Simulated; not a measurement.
# NiHg: energy against volume

This session on NiHg sets out to follow energy and moments against volume.

Program: an electronic-structure code. Level of theory: DFT PBEsol, scalar-relativistic, plane waves, PAW. These are calculated values, not measurements.

**1. The structure to begin with**

The structure is tetragonal, space group P4/mmm (No. 123). Conventional cell: a = 2.985 Å, b = 2.985 Å, c = 3.140 Å, α = 90.00°, β = 90.00°, γ = 90.00°. Ni (site symmetry 4/mmm) has 8 Hg at 2.63 Å and 4 Ni at 2.98 to 2.99 Å as nearest neighbours. Around Hg (site symmetry 4/mmm) lie 8 Ni at 2.63 Å and 4 Hg at 2.98 Å.

Structure file:

```xyz
2
Lattice="2.9850 0.0000 0.0000 0.0000 2.9850 0.0000 0.0000 0.0000 3.1400" Properties=species:S:1:pos:R:3 pbc="T T T"
Ni    1.4925    1.4925    1.5700
Hg    0.0000    0.0000    0.0000
```

Source of the structure: the Crystallography Open Database. It is taken as it stands there.

**2. The base run, which the others are set against**

Input file input.yaml:

```yaml
crystal:
  lattice:
    - [2.985, 0.0, 0.0]
    - [0.0, 2.985, 0.0]
    - [0.0, 0.0, 3.14]
  atoms:
    - { symbol: Ni, position: [0.5, 0.5, 0.5] }
    - { symbol: Hg, position: [0.0, 0.0, 0.0] }
basis:
  ecutwfc: 420
kpoints:
  mp_grid: { grid: [14, 14, 14] }
hamiltonian:
  xc: pbesol
scf:
  occupations: { method: gaussian, width: 0.1 }
output:
  forces: true
  stress: true
  eigenvalues: true
  populations: true
  write_density: true
  write_potential: true
  elf: true
  volumetric_format: npy
```

It was run beforehand and gave: -9736.3547 eV/atom at zero smearing, pressure 9.08 GPa, largest force 0.000 eV/Å, no gap on the mesh, in 6 SCF cycles and 13 s.

**3. V/V0 = 1.06, start: large parallel starting moments**

Input file input.yaml:

```yaml
crystal:
  lattice:
    - [3.0435442749, 0.0, 0.0]
    - [0.0, 3.0435442749, 0.0]
    - [0.0, 0.0, 3.2015842624]
  atoms:
    - { symbol: Ni, position: [0.5, 0.5, 0.5], spin: 3.5 }
    - { symbol: Hg, position: [0.0, 0.0, 0.0] }
basis:
  ecutwfc: 420
kpoints:
  mp_grid: { grid: [14, 14, 14] }
hamiltonian:
  xc: pbesol
scf:
  occupations: { method: gaussian, width: 0.1 }
  lower_state_search: "off"
output:
  forces: true
  stress: true
  eigenvalues: true
  populations: true
magnetization:
  spin_polarized: true
```

On the command line:

```console
$ dft run input.yaml --threads 1 --pin off --max-ram 2560MiB --backend cpu --events-out ev --progress --plain --runs-dir out
```

What it wrote, shortened:

```text
Warning: RAYON_NUM_THREADS=1 ignored (pool sized by the plan → 1); use --threads N
[...]
Pseudopotentials: kind: paw
Pseudopotential: Ni, paw, valence charge 18, recommended cutoff 420 eV (normal), Ni.paw
Pseudopotential: Hg, paw, valence charge 20, recommended cutoff 420 eV (normal), Hg.paw
Functional definition: PBEsol
[...]
Crystal: 2 atoms, lattice volume = 29.657 Å³
Basis set: ecut = 420 eV, 563 PW (Γ), exchange–correlation on 48×48×48 points (8 copies of the dense FFT grid, shifted against one another)
Bands: 25, of which v1, the nominal top of the filled ones, is band 19 counted from 1 (18 counted from 0)
Symmetry: 16 space group operations
Space group: P4/mmm (ITA 123), of the structure as read, at distance tolerance 3.1e-5 Å
Magnetic group: BNS 123.339 (UNI 999), of the structure as read, at distance tolerance 3.1e-5 Å
k-points: 288 of 2744
[...]
Starting moments: Σ|m| = 3.5 μB on 1 of 2 sites
[...]
SCF iter   1: F=—  HF=-19472.941873 eV  |F-HF|=—  |Δ(HF+E_count)|=         —  Δρ=3.46e-1 (↑1.49e-1 ↓3.46e-1)  dr2=1.37e1  dr2_m=1.60e1  M=0.407 μB ∫|m|=0.585 μB  β_m=0.30  ethr=3.10e-3  ⟨swp⟩=5.1  Hψ=54045  notcnv=0
[...]
spin-set hold released at iteration 6 (site moments contracting): the magnetisation degrees of freedom join the quasi-Newton model from the next iteration; the mixer history was flushed
[...]
SCF iter  17: F=-19472.752014 eV  HF=-19472.752014 eV  |F-HF|=7.28e-12  |Δ(HF+E_count)|=  2.55e-11  Δρ=1.72e-7 (↑1.32e-7 ↓1.72e-7)  dr2=4.78e-12  dr2_m=4.01e-12  M=0.000 μB ∫|m|=0.000 μB  ethr=5.42e-12  ⟨swp⟩=1.2  Hψ=31950  notcnv=0
WARN: the starting moments were not kept: the SCF closed with an absolute magnetisation of 2.5e-6 μB, where they sum to 3.5 μB in size (1 site). That is at most 0.1 of that sum. Measured as dr2_m measures the in/out step, that magnetisation stands 4.4e-12 eV from none, at or under the [...]
SCF converged after 17 iterations
Magnetization: 0.0000 μB (19.0000 up, 19.0000 down)
Absolute magnetization: 0.0000 μB (∫|ρ↑−ρ↓|, with the PAW one-centre terms)
Spin contamination: 0.0000 ħ² per cell (⟨S²⟩ above its minimum at these occupations)
Per-site moments (μB) at R_I (Å): [(1.4848716684709962e-6, 1.1064013086340498), (-1.6037584783302025e-7, 1.1064013086340498)]
Free energy (F): -19472.752014 eV
[...]
E sigma→0 (E₀):  -19472.748719 eV
Entropy (-TS):   -0.006590 eV (-3.295 meV/atom)
Fermi energy:    19.062312 eV
[...]
--- Forces (eV/Å), atoms counted from 1 ---
  atom   1  Ni     0.00000000    -0.00000000    -0.00000000
  atom   2  Hg    -0.00000000     0.00000000     0.00000000
[...]
--- Stress (GPa, compression-positive) ---
       -0.751296      -0.000000      -0.000000
       -0.000000      -0.751296      -0.000000
       -0.000000      -0.000000      -1.098646
  P = ⅓ Tr σ = -0.8671 GPa (-8.671 kbar)
--- Band table (eV; the first three rows and the last of 576) ---
  k-point 0 ↑: bands = ["-96.3152", "-83.2237", "-44.6825", "-44.6811", "-44.6811", "-43.7947", "-43.7947", "-43.7847", "8.5941", "10.4226", "10.5474", "12.2396", "12.2396", "12.3926", "17.5061", "17.6522", "18.3676", "18.3676", "18.3758", "24.1343", "25.7295", "25.7295", "29.9668", [...]
--- Löwdin populations: 2 sites ---
  site symbol       q [e]    m [muB]
     0     Ni     18.0607     0.0000
     1     Hg     19.2561     0.0000
  spilling = 0.017979 (of n_electrons = 38.000000)
```

It took 52 s on 1 thread of Arm Neoverse V1, shared host; peak memory 0.55 GiB.

Read-out: -9736.3744 eV/atom at zero smearing, pressure -0.87 GPa and no gap on the mesh. The moments have vanished. The log warns that the starting moments were lost.

**4. V/V0 = 1.12, start: large parallel starting moments**

input.yaml, as its differences from that of step 3:

```diff
@@ -2,5 +2,5 @@
   lattice:
-    - [3.0435442749, 0.0, 0.0]
-    - [0.0, 3.0435442749, 0.0]
-    - [0.0, 0.0, 3.2015842624]
+    - [3.0999189788, 0.0, 0.0]
+    - [0.0, 3.0999189788, 0.0]
+    - [0.0, 0.0, 3.260886296]
   atoms:
```

On the command line:

```console
$ dft run input.yaml --threads 1 --pin off --max-ram 2560MiB --backend cpu --events-out ev --progress --plain --runs-dir out
```

What it wrote, shortened:

```text
Warning: RAYON_NUM_THREADS=1 ignored (pool sized by the plan → 1); use --threads N
[...]
[... 4 set-up lines as earlier in the session ...]
[...]
Crystal: 2 atoms, lattice volume = 31.335 Å³
Basis set: ecut = 420 eV, 611 PW (Γ), exchange–correlation on 48×48×48 points (8 copies of the dense FFT grid, shifted against one another)
Bands: 25, of which v1, the nominal top of the filled ones, is band 19 counted from 1 (18 counted from 0)
[... 1 set-up line as earlier in the session ...]
Space group: P4/mmm (ITA 123), of the structure as read, at distance tolerance 3.2e-5 Å
Magnetic group: BNS 123.339 (UNI 999), of the structure as read, at distance tolerance 3.2e-5 Å
k-points: 288 of 2744
[...]
Starting moments: Σ|m| = 3.5 μB on 1 of 2 sites
[...]
WARN: the starting moments were not kept: the SCF closed with an absolute magnetisation of 6.4e-7 μB, where they sum to 3.5 μB in size (1 site). That is at most 0.1 of that sum. Measured as dr2_m measures the in/out step, that magnetisation stands 6.3e-13 eV from none, at or under the [...]
SCF converged after 17 iterations
Magnetization: -0.0000 μB (19.0000 up, 19.0000 down)
Absolute magnetization: 0.0000 μB (∫|ρ↑−ρ↓|, with the PAW one-centre terms)
Spin contamination: 0.0000 ħ² per cell (⟨S²⟩ above its minimum at these occupations)
Per-site moments (μB) at R_I (Å): [(-4.4649376427584074e-7, 1.1268948650082085), (1.3862055430323159e-8, 1.1268948650082085)]
Free energy (F): -19472.704540 eV
[...]
E sigma→0 (E₀):  -19472.700794 eV
Entropy (-TS):   -0.007491 eV (-3.745 meV/atom)
Fermi energy:    17.751495 eV
[...]
--- Forces (eV/Å), atoms counted from 1 ---
  atom   1  Ni     0.00000000    -0.00000000     0.00000000
  atom   2  Hg    -0.00000000     0.00000000     0.00000000
[...]
--- Stress (GPa, compression-positive) ---
       -7.716547       0.000000       0.000000
        0.000000      -7.716547       0.000000
        0.000000       0.000000      -7.883600
  P = ⅓ Tr σ = -7.7722 GPa (-77.722 kbar)
--- Band table (eV; the first three rows and the last of 576) ---
[... band rows left out ...]
[...]
--- Löwdin populations: 2 sites ---
  site symbol       q [e]    m [muB]
     0     Ni     18.0475    -0.0000
     1     Hg     19.2788    -0.0000
  spilling = 0.017729 (of n_electrons = 38.000000)
```

Wall time 55 s (1 thread of Arm Neoverse V1, shared host); peak memory 0.56 GiB.

Result: -9736.3504 eV/atom at zero smearing, pressure -7.77 GPa and no gap on the mesh. The moments have vanished. The log warns that the starting moments were lost.

**5. V/V0 = 1.2, start: large parallel starting moments**

input.yaml, as its differences from that of step 4:

```diff
@@ -2,5 +2,5 @@
   lattice:
-    - [3.0999189788, 0.0, 0.0]
-    - [0.0, 3.0999189788, 0.0]
-    - [0.0, 0.0, 3.260886296]
+    - [3.172035829, 0.0, 0.0]
+    - [0.0, 3.172035829, 0.0]
+    - [0.0, 0.0, 3.3367479072]
   atoms:
```

On the command line:

```console
$ dft run input.yaml --threads 1 --pin off --max-ram 2560MiB --backend cpu --events-out ev --progress --plain --runs-dir out
```

What it wrote, shortened:

```text
Warning: RAYON_NUM_THREADS=1 ignored (pool sized by the plan → 1); use --threads N
[...]
[... 4 set-up lines as earlier in the session ...]
[...]
Crystal: 2 atoms, lattice volume = 33.574 Å³
Basis set: ecut = 420 eV, 659 PW (Γ), exchange–correlation on 48×48×48 points (8 copies of the dense FFT grid, shifted against one another)
Bands: 25, of which v1, the nominal top of the filled ones, is band 19 counted from 1 (18 counted from 0)
[... 2 set-up lines as earlier in the session ...]
Magnetic group: BNS 123.339 (UNI 999), of the structure as read, at distance tolerance 3.2e-5 Å
k-points: 288 of 2744
[...]
Starting moments: Σ|m| = 3.5 μB on 1 of 2 sites
[...]
WARN: the starting moments were not kept: the SCF closed with an absolute magnetisation of 3.5e-6 μB, where they sum to 3.5 μB in size (1 site). That is at most 0.1 of that sum. Measured as dr2_m measures the in/out step, that magnetisation stands 2.0e-12 eV from none, at or under the [...]
SCF converged after 17 iterations
Magnetization: -0.0000 μB (19.0000 up, 19.0000 down)
Absolute magnetization: 0.0000 μB (∫|ρ↑−ρ↓|, with the PAW one-centre terms)
Spin contamination: 0.0000 ħ² per cell (⟨S²⟩ above its minimum at these occupations)
Per-site moments (μB) at R_I (Å): [(-3.63698254374025e-7, 1.153111068948148), (1.311607290694842e-7, 1.153111068948148)]
Free energy (F): -19472.550784 eV
[...]
E sigma→0 (E₀):  -19472.546612 eV
Entropy (-TS):   -0.008344 eV (-4.172 meV/atom)
Fermi energy:    16.214842 eV
[...]
--- Forces (eV/Å), atoms counted from 1 ---
  atom   1  Ni     0.00000000    -0.00000000     0.00000000
  atom   2  Hg    -0.00000000    -0.00000000     0.00000000
[...]
--- Stress (GPa, compression-positive) ---
      -13.731193       0.000000       0.000000
        0.000000     -13.731193       0.000000
        0.000000       0.000000     -13.731007
  P = ⅓ Tr σ = -13.7311 GPa (-137.311 kbar)
--- Band table (eV; the first three rows and the last of 576) ---
[... band rows left out ...]
[...]
--- Löwdin populations: 2 sites ---
  site symbol       q [e]    m [muB]
     0     Ni     18.0325    -0.0000
     1     Hg     19.3081     0.0000
  spilling = 0.017351 (of n_electrons = 38.000000)
```

Run time: 57 s. Hardware: 1 thread of Arm Neoverse V1, shared host; peak memory 0.57 GiB.

Result: -9736.2733 eV/atom at zero smearing, pressure -13.73 GPa and no gap on the mesh. The moments have vanished. The log warns that the starting moments were lost.

**6. V/V0 = 1.3, start: large parallel starting moments**

input.yaml, as its differences from that of step 5:

```diff
@@ -2,5 +2,5 @@
   lattice:
-    - [3.172035829, 0.0, 0.0]
-    - [0.0, 3.172035829, 0.0]
-    - [0.0, 0.0, 3.3367479072]
+    - [3.2578077559, 0.0, 0.0]
+    - [0.0, 3.2578077559, 0.0]
+    - [0.0, 0.0, 3.4269736528]
   atoms:
```

On the command line:

```console
$ dft run input.yaml --threads 1 --pin off --max-ram 2560MiB --backend cpu --events-out ev --progress --plain --runs-dir out
```

What it wrote, shortened:

```text
Warning: RAYON_NUM_THREADS=1 ignored (pool sized by the plan → 1); use --threads N
[...]
[... 4 set-up lines as earlier in the session ...]
[...]
Crystal: 2 atoms, lattice volume = 36.372 Å³
Basis set: ecut = 420 eV, 723 PW (Γ), exchange–correlation on 48×48×48 points (8 copies of the dense FFT grid, shifted against one another)
Bands: 25, of which v1, the nominal top of the filled ones, is band 19 counted from 1 (18 counted from 0)
[... 1 set-up line as earlier in the session ...]
Space group: P4/mmm (ITA 123), of the structure as read, at distance tolerance 3.3e-5 Å
Magnetic group: BNS 123.339 (UNI 999), of the structure as read, at distance tolerance 3.3e-5 Å
k-points: 288 of 2744
[...]
Starting moments: Σ|m| = 3.5 μB on 1 of 2 sites
[...]
WARN: the starting moments were not kept: the SCF closed with an absolute magnetisation of 1.5e-5 μB, where they sum to 3.5 μB in size (1 site). That is at most 0.1 of that sum. Measured as dr2_m measures the in/out step, that magnetisation stands 4.8e-10 eV from none, at or under the [...]
SCF converged after 19 iterations
Magnetization: 0.0000 μB (19.0000 up, 19.0000 down)
Absolute magnetization: 0.0000 μB (∫|ρ↑−ρ↓|, with the PAW one-centre terms)
Spin contamination: 0.0000 ħ² per cell (⟨S²⟩ above its minimum at these occupations)
Per-site moments (μB) at R_I (Å): [(1.330801692929175e-5, 1.1842912206441154), (-2.5613476082482434e-7, 1.1842912206441154)]
Free energy (F): -19472.271243 eV
[...]
E sigma→0 (E₀):  -19472.266701 eV
Entropy (-TS):   -0.009083 eV (-4.542 meV/atom)
Fermi energy:    14.571169 eV
[...]
--- Forces (eV/Å), atoms counted from 1 ---
  atom   1  Ni     0.00000000     0.00000000     0.00000000
  atom   2  Hg    -0.00000000     0.00000000     0.00000000
[...]
--- Stress (GPa, compression-positive) ---
      -17.839353       0.000000       0.000000
        0.000000     -17.839353       0.000000
        0.000000       0.000000     -17.707376
  P = ⅓ Tr σ = -17.7954 GPa (-177.954 kbar)
--- Band table (eV; the first three rows and the last of 576) ---
[... band rows left out ...]
[...]
--- Löwdin populations: 2 sites ---
  site symbol       q [e]    m [muB]
     0     Ni     18.0171     0.0000
     1     Hg     19.3437     0.0000
  spilling = 0.016821 (of n_electrons = 38.000000)
```

It took 62 s on 1 thread of Arm Neoverse V1, shared host; peak memory 0.6 GiB.

Result: -9736.1334 eV/atom at zero smearing, pressure -17.80 GPa and no gap on the mesh. The moments have vanished. The log warns that the starting moments were lost.

**7. Summary: the volume**

The cell is scaled evenly at fixed fractional positions; V0 is the volume of the base cell. Start: large parallel starting moments.

```csv
V/V0,energy above the lowest (meV/atom),pressure (GPa)
1.06,0.00,-0.9
1.12,24.0,-7.8
1.20,101,-13.7
1.30,241,-17.8
```

**8. Outcome**

```
                                             quantity        value
lowest point, start “large parallel starting moments”  V/V0 = 1.06
```

For the start “large parallel starting moments” the lowest point lies at V/V0 = 1.06, the smallest volume tried; all points are expanded cells, and the minimum lies below them. From this start no run keeps a moment; that shows where this start leads, and other orders were not tried at these volumes. The listed cell is far from this method's equilibrium (9.1 GPa, forces up to 0.00 eV/Å), so its values are not those of the relaxed crystal. The runs treat Hg without spin-orbit coupling.
